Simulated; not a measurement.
**CdS (Hawleyite): field gradients as cell or settings change**

Aim: follow the field gradients at the nuclei of CdS (Hawleyite) through further changes. The cell is an entry of the Crystallography Open Database (COD). Its positions were relaxed in an earlier run. Planned: z stretched by -3 %, ions relaxed; z stretched by -2 %, ions relaxed; z stretched by -1 %, ions relaxed; z stretched by +1 %, ions relaxed.

Computed with an electronic-structure code (DFT, PBE, plane-wave PAW, default files, scalar-relativistic, frozen cores, unless a step's input says otherwise).

## Step 1: The starting structure

The structure is cubic, space group F-43m (No. 216). The conventional cell has a = 5.833 Å, b = 5.833 Å, c = 5.833 Å, α = 90.00°, β = 90.00°, γ = 90.00°. Cd (site symmetry -43m) has 4 S at 2.53 Å as nearest neighbours. S (site symmetry -43m) has 4 Cd at 2.53 Å as nearest neighbours.

Structure file:

```
CELL_PARAMETERS angstrom
0.00000 2.91650 2.91650
2.91650 0.00000 2.91650
2.91650 2.91650 0.00000
ATOMIC_POSITIONS crystal
Cd 0.00000 0.00000 0.00000
S 0.25000 0.25000 0.25000
```

The earlier run gave: gap on the mesh 1.15 eV, largest force 0.000 eV/Å, pressure 2.8 GPa.

Site by site (atoms counted from 1):

| site | atoms | first shell | V_zz (10²¹ V/m²) | η | C_Q (MHz) |
| --- | --- | --- | --- | --- | --- |
| Cd | 1 | 4 S at 2.53 Å | 0.00 | – | – |
| S | 2 | 4 Cd at 2.53 Å | 0.00 | – | 0 (³³S) |

V_zz is the principal component of the electric field gradient with the largest magnitude, η = (V_xx − V_yy)/V_zz and C_Q = eQV_zz/h. Nuclear quadrupole moments: year-2017 set (Pyykkö). A dash under C_Q marks elements without a common quadrupolar isotope.

## Step 2: Z stretched by -3 %, ions relaxed

The input, input.yaml:

```yaml
crystal:
  lattice:
    - [0.0, 2.9165, 2.829005]
    - [2.9165, 0.0, 2.829005]
    - [2.9165, 2.9165, 0.0]
  atoms:
    - { symbol: Cd, position: [0.0, 0.0, 0.0] }
    - { symbol: S, position: [0.25, 0.25, 0.25] }
kpoints:
  mp_grid: { grid: [13, 13, 13] }
scf:
  occupations: { method: fermi_dirac, width: 0.02 }
hamiltonian:
  xc: pbe
  pseudopotentials: { kind: paw, frozen_core: stored }
output:
  forces: true
  stress: true
  populations: true
  efg: { quadrupole_moments_barn: { S: -0.0694 } }
relax:
  f_tol: 0.02
  max_steps: 60
```

Run with:

```console
> dft run input.yaml --threads 1 --pin off --max-ram 3072MiB --backend cpu --events-out ev --progress --plain --runs-dir out
```

The program printed:

```text
Warning: output.stress: scf.convergence.dr2_threshold = 1e-7 eV (the SCF's general default) is looser than the 2e-10 eV advised for a printed stress (1e-10 eV for each atom of the cell: 2). What an SCF threshold leaves in a stress goes as its square root, and in the free energy as the threshold itself, and one threshold admits the most on a small cell: of the crystals measured, under no hybrid functional and no lock of the moments, on runs that ended without the residual-converged pass, on stresses that held no estimate of that error, the worst erred by over 100 MPa in a component at 1e-7 eV an atom and by under 5 at 1e-10. Every solve of this run answers to scf.convergence.dr2_threshold, and the tensor of one is reported: a single SCF on the reported geometry and on this run's grids (its basis.xc_grid and basis.ecutrho_ratio typed), with scf.convergence.dr2_threshold at 2e-10 eV or tighter, prints it and tightens no other solve. Else set scf.convergence.dr2_threshold to 2e-10 eV or tighter. The threshold is an SCF's pass mark: one that does not reach it within its budget of iterations ends unconverged, or closes short of it on a stop that the run arms, and scf.convergence.dr2_threshold's page says what that costs each kind of run
Warning: RAYON_NUM_THREADS=1 ignored (pool sized by the plan → 1); use --threads N
Cd: output.efg is read without spin–orbit coupling, which moves field gradients at and beside such atoms by some per cent and up to a factor of two; PAW files take it under magnetization.noncollinear and magnetization.spin_orbit
Engine: dft, x86_64-unknown-linux-gnu
Pseudopotentials: kind: paw
Pseudopotential: Cd, paw, valence charge 20, recommended cutoff 420 eV (normal), Cd.paw
Pseudopotential: S, paw, valence charge 6, recommended cutoff 420 eV (normal), S.paw
Functional definition: PBE
  parameter kappa = 0.804
  parameter beta = 0.06672455060314922
  exchange = pbe_x(kappa = kappa, mu = beta*pi^2/3)
  correlation = pbe_c(beta = beta)
Crystal: 2 atoms, lattice volume = 48.127 Å³
Basis set: ecut = 420 eV, 925 PW (Γ), exchange–correlation on 60×60×60 points (8 copies of the dense FFT grid, shifted against one another)
Bands: 17, of which v1, the nominal top of the filled ones, is band 13 counted from 1 (12 counted from 0)
Symmetry: 8 space group operations
Space group: I-4m2 (ITA 119), of the structure as read, at distance tolerance 3.6e-5 Å
k-points: 196 of 2197 (time reversal used)
Non-local potential: Cd, projectors of the file, l = 0: 3, l = 1: 2, l = 2: 2, l = 3: 1
Non-local potential: S, projectors of the file, l = 0: 2, l = 1: 2, l = 2: 2
PAW form: soft (Blöchl's): semilocal exchange-correlation on the pseudo side does not see the compensation charge
PAW one-centre angular grid: Cd, 590 points (default); XC on 64 Gauss nodes
PAW one-centre angular grid: S, 110 points (default); XC on 64 Gauss nodes
Initial density: superposition of atomic densities (neutral atoms: chi_scale 0, normalization atom), corrected by the library's trained network
Initial wavefunctions: pseudopotential atomic-orbital guess
Functional: x = pbe(κ = 0.804, μ = 0.2195149727645171), c = pbe(β = 0.06672455060314922)
SCF iter   1: F=—  HF=-9157.770000 eV  |F-HF|=—  |Δ(HF+E_count)|=         —  Δρ=6.00e-4  dr2=1.94e-4  ethr=1.77e-3  ⟨swp⟩=5.9  Hψ=17398  notcnv=0
preconditioner: auto → none  [insulator: Δε(μ)=1.146 eV  Ē_g=12.505 eV  σ=0.020 eV  W_gap=1.00  n_scr=14 (ndim 8)  ℏωp=22.7 eV  f_vac=0.123  D(μ)=0.00/eV (n_scr^D=0)  ε∞_Penn≈4.3]
SCF iter   2: F=—  HF=-9157.770669 eV  |F-HF|=—  |Δ(HF+E_count)|=   6.69e-4  Δρ=3.30e-4  dr2=3.08e-5  ethr=7.45e-7  ⟨swp⟩=2.5  Hψ=7796  notcnv=0
SCF iter   3: F=—  HF=-9157.770680 eV  |F-HF|=—  |Δ(HF+E_count)|=   1.12e-5  Δρ=1.17e-4  dr2=3.15e-6  ethr=1.18e-7  ⟨swp⟩=2.2  Hψ=5478  notcnv=0
SCF iter   4: F=—  HF=-9157.770701 eV  |F-HF|=—  |Δ(HF+E_count)|=   2.08e-5  Δρ=3.20e-5  dr2=2.45e-7  ethr=1.21e-8  ⟨swp⟩=2.0  Hψ=5096  notcnv=0
iter 5 did not close the SCF: its close was put off for the readings that it lacked (scf_convergence_deferred on its scf_iter line)
SCF iter   5: F=-9157.770703 eV  HF=-9157.770703 eV  |F-HF|=4.27e-8  |Δ(HF+E_count)|=   1.94e-6  Δρ=6.83e-6  dr2=3.22e-8  ethr=9.42e-10  ⟨swp⟩=2.0  Hψ=5096  notcnv=0
SCF iter   6: F=-9157.770703 eV  HF=-9157.770703 eV  |F-HF|=1.95e-9  |Δ(HF+E_count)|=   5.57e-8  Δρ=3.25e-6  dr2=3.30e-9  ethr=1.24e-10  ⟨swp⟩=2.0  Hψ=11072  notcnv=0
SCF 1 converged in 6 iterations: F = -9157.770703 eV  dr2 = 3.30e-9
relax step   1: F+E_penalty+E_count = -9157.77070327 eV  Δ(F+E_penalty+E_count) = +0.000e0 eV  max|allowed force component| = 1.457e-16 eV/Å  Δτ_max = 0.0000 Å  (6 SCF iters, accepted)
NSCF: frozen V_eff on 196 k-points
the band table was solved once a step of the walk had ended and its energy, with any forces and stress, was formed, with the checks that follow a solve (16768 applications of the Hamiltonian). They found nothing against the state; the energy, forces and stress were not computed again (output.eigenvalues in the input reference)
SCF converged after 6 iterations
Free energy (F): -9157.770703 eV
Harris-Foulkes:  -9157.770703 eV  (|F-HF|=1.95e-9)
Internal energy: -9157.770703 eV  (E = F + TS)
E sigma→0 (E₀):  -9157.770703 eV
Fermi energy:    7.983393 eV
--- Per-component energies (eV) ---
  E_band       = -497.451471
  E_kinetic    = 612.816911
  E_local      = -3966.134705  (includes V_loc(G=0)·N_el)
  E_nonlocal   = 62.112679
  E_hartree    = 1824.274434
  E_xc         = -274.379387
  E_vxc        = -309.777016  (∫ρ·V_xc dr)
  E_paw        = -4683.660213  (= ΣΔE_a)
  E_vpaw       = -545.016827  (= ΣTr[D̂ρ^β])
  E_aug_tail   = 0.000015  (compensation charges beyond the density's cutoff)
  E_ewald      = -2732.800437
  E_smearing   = -0.000000  (= −TS)
  E_closure    = 0.000000  (closes the sum)
  Σ components = -9157.770703   (vs F -9157.770703, Δ=0.00e0)
--- Forces (eV/Å), atoms counted from 1 ---
  atom   1  Cd    -0.00000000     0.00000000     0.00000000
  atom   2  S      0.00000000     0.00000000     0.00000000
  max |Σ_I F_I| component: 9.71e-17 eV/Å
--- Stress (GPa, compression-positive) ---
        4.838110       0.000000      -0.000000
       -0.000000       4.838110      -0.000000
       -0.000000      -0.000000       5.230562
  P = ⅓ Tr σ = 4.9689 GPa (49.689 kbar)
--- PAW observables at the nuclei: V_zz in 10²¹ V/m², potentials from the cell's mean, atoms counted from 1 ---
  atom   1  Cd V_zz =    +0.970739   η = 0.0000   by run symmetry: allowed
            electrostatic potential = -7704.591839 V   contact ρ = none
  atom   2  S  V_zz =    -0.563041   η = 0.0000   by run symmetry: allowed   C_q = +0.9448 MHz
            electrostatic potential = -1634.076282 V   contact ρ = none
--- Band table (eV; the first three rows and the last of 196) ---
  k-point 0: bands = ["-94.0106", "-55.0892", "-55.0815", "-55.0815", "-5.2073", "-0.4940", "-0.4940", "-0.4761", "0.0267", "0.0420", "7.3173", "7.3173", "7.4062", "8.5562", "13.8656", "13.8656", "13.8785"]
  k-point 1: bands = ["-94.0106", "-55.0892", "-55.0815", "-55.0815", "-5.1813", "-0.4844", "-0.4789", "-0.4617", "0.0265", "0.0408", "6.8407", "7.2643", "7.3300", "8.9862", "13.7438", "13.9455", "13.9659"]
  k-point 2: bands = ["-94.0106", "-55.0893", "-55.0816", "-55.0815", "-5.1088", "-0.4590", "-0.4478", "-0.4013", "0.0276", "0.0390", "5.9616", "7.1222", "7.1965", "9.6265", "13.5503", "14.1340", "14.1903"]
  k-point 195: bands = ["-94.0106", "-55.0900", "-55.0818", "-55.0818", "-4.6000", "-0.2735", "-0.1156", "-0.1119", "0.1274", "0.5757", "3.3917", "5.1735", "5.3205", "10.9079", "11.6767", "16.7385", "17.8199"]
--- Relaxed structure (1 steps of the walk, 1 accepted, 0 SCFs on fresh bases) ---
  F+E_penalty+E_count = -9157.77070327 eV   max|allowed force component| = 1.457e-16 eV/Å
  atoms:
    - { symbol: Cd, position: [0.0, 0.0, 0.0] }
    - { symbol: S, position: [0.25000000000000006, 0.25000000000000006, 0.24999999999999994] }
--- Löwdin populations: 2 sites ---
  site symbol       q [e]
     0     Cd     18.7195
     1      S      7.0829
  spilling = 0.007601 (of n_electrons = 26.000000)
```

Run time: 36 s. Hardware: 1 thread of Intel Xeon at 2.50GHz (Skylake/Cascade Lake), shared host; peak memory 0.5 GiB.

No atom moved: the forces were under the tolerance from the start.

State: gap on the mesh 1.15 eV, largest force 0.000 eV/Å, pressure 5.0 GPa.

The printed gradients, by site:

| site | atoms | first shell | V_zz (10²¹ V/m²) | η | C_Q (MHz) |
| --- | --- | --- | --- | --- | --- |
| Cd | 1 | 4 S at 2.50 Å | 0.97 | 0.00 | – |
| S | 2 | 4 Cd at 2.50 Å | -0.56 | 0.00 | 0.945 (³³S) |

Direction of the V_zz axis (Cartesian unit vector):

| site | atom | x | y | z |
| --- | --- | --- | --- | --- |
| Cd | 1 | 0.00 | 0.00 | 1.00 |
| S | 2 | 0.00 | 0.00 | 1.00 |

## Step 3: Z stretched by -2 %, ions relaxed

input.yaml, as its differences from that of step 2:

```diff
@@ -2,4 +2,4 @@
   lattice:
-    - [0.0, 2.9165, 2.829005]
-    - [2.9165, 0.0, 2.829005]
+    - [0.0, 2.9165, 2.85817]
+    - [2.9165, 0.0, 2.85817]
     - [2.9165, 2.9165, 0.0]
@@ -20,2 +20,6 @@
   efg: { quadrupole_moments_barn: { S: -0.0694 } }
+  write_density: true
+  write_potential: true
+  elf: true
+  volumetric_format: npy
 relax:
```

Run with:

```console
> dft run input.yaml --threads 1 --pin off --max-ram 3072MiB --backend cpu --events-out ev --progress --plain --runs-dir out
```

The program printed, cut to the lines that bear on the results:

```text
Warning: output.stress: scf.convergence.dr2_threshold = 1e-7 eV (the SCF's general default) is looser than the 2e-10 eV advised for a printed stress (1e-10 eV for each atom of the cell: 2). What an SCF threshold leaves in a stress goes as its square root, and in the free energy as the [...]
Warning: RAYON_NUM_THREADS=1 ignored (pool sized by the plan → 1); use --threads N
Cd: output.efg is read without spin–orbit coupling, which moves field gradients at and beside such atoms by some per cent and up to a factor of two; PAW files take it under magnetization.noncollinear and magnetization.spin_orbit
[...]
[... 4 set-up lines as earlier in the session ...]
[...]
Crystal: 2 atoms, lattice volume = 48.623 Å³
Basis set: ecut = 420 eV, 941 PW (Γ), exchange–correlation on 60×60×60 points (8 copies of the dense FFT grid, shifted against one another)
[...]
       -0.000000       4.135263       0.000000
        0.000000       0.000000       4.421731
  P = ⅓ Tr σ = 4.2308 GPa (42.308 kbar)
--- PAW observables at the nuclei: V_zz in 10²¹ V/m², potentials from the cell's mean, atoms counted from 1 ---
  atom   1  Cd V_zz =    +0.638276   η = 0.0000   by run symmetry: allowed
            electrostatic potential = -7704.447850 V   contact ρ = none
  atom   2  S  V_zz =    -0.377977   η = 0.0000   by run symmetry: allowed   C_q = +0.6343 MHz
            electrostatic potential = -1633.927699 V   contact ρ = none
--- Band table (eV; the first three rows and the last of 196) ---
  k-point 0: bands = ["-94.1380", "-55.2146", "-55.2094", "-55.2094", "-5.2920", "-0.6016", "-0.6016", "-0.5898", "-0.0941", "-0.0844", "7.1785", "7.1785", "7.2381", "8.3864", "13.7188", "13.7188", "13.7262"]
[...]
--- Relaxed structure (1 steps of the walk, 1 accepted, 0 SCFs on fresh bases) ---
  F+E_penalty+E_count = -9157.78564503 eV   max|allowed force component| = 9.714e-17 eV/Å
  atoms:
    - { symbol: Cd, position: [0.0, 0.0, 0.0] }
    - { symbol: S, position: [0.25, 0.25, 0.25] }
--- Löwdin populations: 2 sites ---
  site symbol       q [e]
     0     Cd     18.7222
     1      S      7.0814
  spilling = 0.007557 (of n_electrons = 26.000000)
```

Wall time 38 s (1 thread of Intel Xeon at 2.50GHz (Skylake/Cascade Lake), shared host); peak memory 0.5 GiB.

No atom moved: the forces were under the tolerance from the start.

At the end: gap on the mesh 1.15 eV, largest force 0.000 eV/Å, pressure 4.2 GPa.

Against step 2 (V_zz in 10²¹ V/m²):

| site | atoms | V_zz, step 2 | V_zz, step 3 | η, step 2 | η, step 3 |
| --- | --- | --- | --- | --- | --- |
| Cd | 1 | 0.97 | 0.64 | 0.00 | 0.00 |
| S | 2 | -0.56 | -0.38 | 0.00 | 0.00 |

The sizes of the gradients above 0.15 moved by 34 % at Cd (0.97 to 0.64). With rigid cores the core electrons don't respond to the crystal's field.

The maps below are laid out on this run's own conventional cell (a, b, c = 4.125, 4.125, 5.716 Å).

Density in a lattice plane of the grid's cell (edges 4.12 and 5.72 Å, at 0.000 of the third edge), which holds Cd and S.

Values in e/Å³, 12 rows by 8 columns:
```
10.58  3.58  0.47  0.48  0.60  0.48  0.47  3.58
 0.72  0.42  0.49  1.09  1.08  1.09  0.49  0.42
 0.11  0.15  0.51  1.08  0.06  1.08  0.51  0.15
 0.04  0.07  0.32  0.96  1.07  0.96  0.32  0.07
 0.02  0.03  0.13  0.39  0.60  0.39  0.13  0.03
 0.01  0.02  0.04  0.10  0.14  0.10  0.04  0.02
 0.02  0.02  0.02  0.03  0.04  0.03  0.02  0.02
 0.04  0.03  0.02  0.02  0.02  0.02  0.02  0.03
 0.11  0.08  0.04  0.02  0.01  0.02  0.04  0.08
 0.72  0.37  0.10  0.03  0.02  0.03  0.10  0.37
10.58  3.58  0.32  0.06  0.04  0.06  0.32  3.58
26.56  8.95  0.57  0.16  0.14  0.16  0.57  8.95
```
Columns run along the first of these edges and rows up along the second, over one cell in 8 and 12 even steps from the bottom left corner. Atoms in the plane (fractional): Cd at (0.00, 0.00), S at (0.50, 0.75).

ELF in the same plane.

Ten even steps from ' ' (0.00) to '@' (0.92):
```
%%##++==::..==**##%%##**==..::==++##
++++==::..--##@@@@@@@@@@##--..::==++
----::..--##@@@@%%##%%@@@@##--..::--
......--**@@@@##--..--##@@@@**--....
....::==##@@%%++..  ..++%%@@##==::..
  ..::++##%%%%**--..--**%%%%##++::..
    ..==**%%%%%%%%##%%%%%%%%**==..  
    ..::++**%%%%@@@@@@%%%%**++::..  
      ..::==**####%%####**==::..    
          ..--==++++++==--..        
            ....::::::....          
                                    
                                    
                                    
........                      ......
............              ..........
----::::......          ......::::--
++++==--::....          ....::--==++
%%##++==--......::::::......--==++##
@@@@**==--..::--==++==--::..--==**@@
```
Columns run along the first of these edges and rows up along the second, over one cell in 18 and 20 even steps from the bottom left corner. Atoms in the plane (fractional): Cd at (0.00, 0.00), S at (0.50, 0.75).

Both are smooth fields of the valence electrons: close to the nuclei they are not physical.

Maxima of ELF outside the ion cores: 0.88 in the shell around S, 0.7 Å from S.

## Step 4: Z stretched by -1 %, ions relaxed

input.yaml, as its differences from that of step 3:

```diff
@@ -2,4 +2,4 @@
   lattice:
-    - [0.0, 2.9165, 2.85817]
-    - [2.9165, 0.0, 2.85817]
+    - [0.0, 2.9165, 2.887335]
+    - [2.9165, 0.0, 2.887335]
     - [2.9165, 2.9165, 0.0]
@@ -20,6 +20,2 @@
   efg: { quadrupole_moments_barn: { S: -0.0694 } }
-  write_density: true
-  write_potential: true
-  elf: true
-  volumetric_format: npy
 relax:
```

Run with:

```console
> dft run input.yaml --threads 1 --pin off --max-ram 3072MiB --backend cpu --events-out ev --progress --plain --runs-dir out
```

The program printed, cut to the lines that bear on the results:

```text
Warning: output.stress: scf.convergence.dr2_threshold = 1e-7 eV (the SCF's general default) is looser than the 2e-10 eV advised for a printed stress (1e-10 eV for each atom of the cell: 2). What an SCF threshold leaves in a stress goes as its square root, and in the free energy as the [...]
Warning: RAYON_NUM_THREADS=1 ignored (pool sized by the plan → 1); use --threads N
Cd: output.efg is read without spin–orbit coupling, which moves field gradients at and beside such atoms by some per cent and up to a factor of two; PAW files take it under magnetization.noncollinear and magnetization.spin_orbit
[...]
[... 4 set-up lines as earlier in the session ...]
[...]
Crystal: 2 atoms, lattice volume = 49.119 Å³
Basis set: ecut = 420 eV, 941 PW (Γ), exchange–correlation on 60×60×60 points (8 copies of the dense FFT grid, shifted against one another)
[...]
       -0.000000      -0.000000       3.627596
  P = ⅓ Tr σ = 3.5242 GPa (35.242 kbar)
--- PAW observables at the nuclei: V_zz in 10²¹ V/m², potentials from the cell's mean, atoms counted from 1 ---
  atom   1  Cd V_zz =    +0.314674   η = 0.0000   by run symmetry: allowed
            electrostatic potential = -7704.306171 V   contact ρ = none
  atom   2  S  V_zz =    -0.190255   η = 0.0000   by run symmetry: allowed   C_q = +0.3193 MHz
            electrostatic potential = -1633.782395 V   contact ρ = none
--- Band table (eV; the first three rows and the last of 196) ---
  k-point 0: bands = ["-94.2634", "-55.3380", "-55.3354", "-55.3354", "-5.3749", "-0.7074", "-0.7074", "-0.7015", "-0.2132", "-0.2086", "7.0425", "7.0425", "7.0725", "8.2195", "13.5755", "13.5755", "13.5787"]
[...]
--- Relaxed structure (1 steps of the walk, 1 accepted, 0 SCFs on fresh bases) ---
  F+E_penalty+E_count = -9157.79810382 eV   max|allowed force component| = 1.457e-16 eV/Å
  atoms:
    - { symbol: Cd, position: [0.0, 0.0, 0.0] }
    - { symbol: S, position: [0.25000000000000006, 0.25000000000000006, 0.24999999999999994] }
--- Löwdin populations: 2 sites ---
  site symbol       q [e]
     0     Cd     18.7249
     1      S      7.0798
  spilling = 0.007514 (of n_electrons = 26.000000)
```

Wall time 37 s (1 thread of Intel Xeon at 2.50GHz (Skylake/Cascade Lake), shared host); peak memory 0.51 GiB.

No atom moved: the forces were under the tolerance from the start.

State: gap on the mesh 1.15 eV, largest force 0.000 eV/Å, pressure 3.5 GPa.

Beside the values of step 2 (V_zz in 10²¹ V/m²):

| site | atoms | V_zz, step 2 | V_zz, step 4 | η, step 2 | η, step 4 |
| --- | --- | --- | --- | --- | --- |
| Cd | 1 | 0.97 | 0.31 | 0.00 | 0.00 |
| S | 2 | -0.56 | -0.19 | 0.00 | 0.00 |

The sizes of the gradients above 0.15 moved by 68 % at Cd (0.97 to 0.31). With rigid cores the core electrons don't respond to the crystal's field.

(Part 1 of 2 ends here.)
